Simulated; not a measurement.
Nudged elastic band run: Ga₈AuN₈

Input file:

```yaml
crystal:
  lattice:
    - [-3.18, -5.507922, 0.0]
    - [4.77, -2.753961, 0.0]
    - [0.0, 0.0, 5.166]
  atoms:
    - { symbol: Ga, position: [0.49070174, 0.37542368, 0.01469378] }
    - { symbol: Ga, position: [0.49156618, 0.67745497, 0.504668] }
    - { symbol: "N", position: [0.49653799, 0.35354566, 0.38155876] }
    - { symbol: "N", position: [0.50664586, 0.684848, 0.86599964] }
    - { symbol: Ga, position: [0.28647134, 0.85300316, 0.02479354] }
    - { symbol: Ga, position: [0.25490085, 0.18712781, 0.50816578] }
    - { symbol: "N", position: [0.25724712, 0.85696757, 0.38818379] }
    - { symbol: "N", position: [0.27648807, 0.17389449, 0.88091105] }
    - { symbol: Ga, position: [0.00676308, 0.28469714, -0.00792184] }
    - { symbol: Ga, position: [-0.02313299, 0.64664142, 0.32422639] }
    - { symbol: "N", position: [-0.00523702, 0.30817913, 0.3743091] }
    - { symbol: "N", position: [0.06796142, 0.61118046, 0.98897614] }
    - { symbol: Ga, position: [0.70892983, 0.89281331, -0.00607798] }
    - { symbol: Ga, position: [0.73987103, 0.1796697, 0.50409396] }
    - { symbol: "N", position: [0.71829993, 0.85067993, 0.35177609] }
    - { symbol: "N", position: [0.72766643, 0.2196683, 0.876451] }
    - { symbol: Au, position: [-0.00747837, -0.14364784, 0.70831321] }
basis:
  ecutwfc: 420.0
kpoints:
  mp_grid: { grid: [3, 3, 3] }
hamiltonian:
  xc: pbesol
  pseudopotentials: { kind: paw, paw: { folder: soft_1 } }
scf:
  occupations: { method: gaussian, width: 0.05 }
  lower_state_search: "off"
neb:
  images: 5
  f_tol: 0.03
  initial_path: linear
  max_iterations: 80
  optimiser: fire
  final_atoms:
    - { symbol: Ga, position: [0.50860616, 0.32295983, 0.00480188] }
    - { symbol: Ga, position: [0.5093637, 0.62502575, 0.51492866] }
    - { symbol: "N", position: [0.4936239, 0.31561154, 0.36620704] }
    - { symbol: "N", position: [0.50352201, 0.64687727, 0.88168674] }
    - { symbol: Ga, position: [0.26020346, 0.82081605, 0.00445406] }
    - { symbol: Ga, position: [0.29126445, 0.10780511, 0.49420461] }
    - { symbol: "N", position: [0.27221569, 0.78088913, 0.37688806] }
    - { symbol: "N", position: [0.28202866, 0.14951321, 0.85201979] }
    - { symbol: Ga, position: [0.02345548, 0.35360461, -0.17540285] }
    - { symbol: Ga, position: [-0.00660674, 0.71542412, 0.49260354] }
    - { symbol: "N", position: [-0.06782987, 0.38902669, 0.48945784] }
    - { symbol: "N", position: [0.00530752, 0.69205435, 0.87484434] }
    - { symbol: Ga, position: [0.74514687, 0.8134135, 0.00831496] }
    - { symbol: Ga, position: [0.71364138, 0.14728314, 0.5249997] }
    - { symbol: "N", position: [0.72378215, 0.82629221, 0.38115438] }
    - { symbol: "N", position: [0.74290081, 0.14341403, 0.88834769] }
    - { symbol: Au, position: [0.00760384, 0.14414243, 1.20859558] }
  order_check: true
```

Run as:

```bash
$ dft run input.yaml --threads 4 --pin off --max-ram 10240MiB --backend cpu --events-out ev --progress --plain --runs-dir out
```

Output, in part (warnings, iteration lines):

```
NEB end point (image 0): max|allowed force component| = 1.522e-2 eV/Å (the criterion of neb.relax_end_points is 1.000e-2)
NEB end point (image 6): max|allowed force component| = 6.249e-3 eV/Å (the criterion of neb.relax_end_points is 1.000e-2)
NEB iter   1: max|band force component| = 2.632e1 eV/Å  barrier→ = 14.3581 eV  barrier← = 14.3581 eV  Δτ_max = 0.2000 Å  (86 SCF iters)
NEB iter   2: max|band force component| = 8.517e0 eV/Å  barrier→ = 8.4138 eV  barrier← = 8.4139 eV  Δτ_max = 0.1295 Å  (45 SCF iters)
NEB iter   3: max|band force component| = 4.495e0 eV/Å  barrier→ = 6.7622 eV  barrier← = 6.7622 eV  Δτ_max = 0.1132 Å  (47 SCF iters)
NEB iter   4: max|band force component| = 5.030e0 eV/Å  barrier→ = 6.0039 eV  barrier← = 6.0039 eV  Δτ_max = 0.0199 Å  (49 SCF iters)
NEB iter   5: max|band force component| = 3.443e0 eV/Å  barrier→ = 5.7555 eV  barrier← = 5.7555 eV  Δτ_max = 0.0335 Å  (38 SCF iters)
NEB iter   6: max|band force component| = 1.579e0 eV/Å  barrier→ = 5.4717 eV  barrier← = 5.4717 eV  Δτ_max = 0.0368 Å  (39 SCF iters)
NEB iter   7: max|band force component| = 1.631e0 eV/Å  barrier→ = 5.3053 eV  barrier← = 5.3054 eV  Δτ_max = 0.0069 Å  (39 SCF iters)
NEB iter   8: max|band force component| = 1.675e0 eV/Å  barrier→ = 5.2448 eV  barrier← = 5.2449 eV  Δτ_max = 0.0136 Å  (32 SCF iters)
[... lines left out ...]
NEB iter  80: max|band force component| = 2.639e-1 eV/Å  barrier→ = 2.1683 eV  barrier← = 2.1684 eV  CI = image 3  Δτ_max = 0.0024 Å  (26 SCF iters)
Error: NEB band did not converge after 80 iterations: max|band force component| = 2.64e-1 eV/Å (threshold 3.0e-2); raise `neb.max_iterations` in a new run, which can start from the last band evaluated (`neb.initial_path`, with `crystal.atoms` and `neb.final_atoms` set to its first and last images), …
```

The run ended unconverged. The band didn't meet its force threshold, so its energies are provisional: the largest band force was still 0.26 eV/Å, and over the last iterations the top stayed at 2.17 eV. Limits of this set-up: coarse k mesh, PAW files made for another functional, a small cell, in which the defect meets its images, a typed lattice constant that wasn't relaxed here.

Final band (atoms are numbered from 1 in the order of the input):

| image | path coordinate (Å) | energy (eV) | Ga6–N11 (Å) | N12–Au17 (Å) | N11–Au17 (Å) |
| --- | --- | --- | --- | --- | --- |
| 0 | 0.00 | 0.00 | 1.91 | 2.04 | 3.03 |
| 1 | 1.19 | 0.92 | 1.90 | 2.05 | 2.91 |
| 2 | 2.35 | 1.97 | 1.89 | 1.96 | 3.07 |
| 3 | 3.47 | 2.17 | 1.89 | 2.10 | 2.79 |
| 4 | 4.69 | 1.41 | 1.90 | 2.54 | 2.14 |
| 5 | 5.85 | 0.28 | 1.96 | 2.82 | 2.07 |
| 6 | 6.96 | 0.00 | 2.76 | 3.03 | 2.04 |

The run took 26 min on 4 threads of AMD EPYC 9R45 96-Core Processor (Zen 5), on a shared host, peak memory 2 GiB.
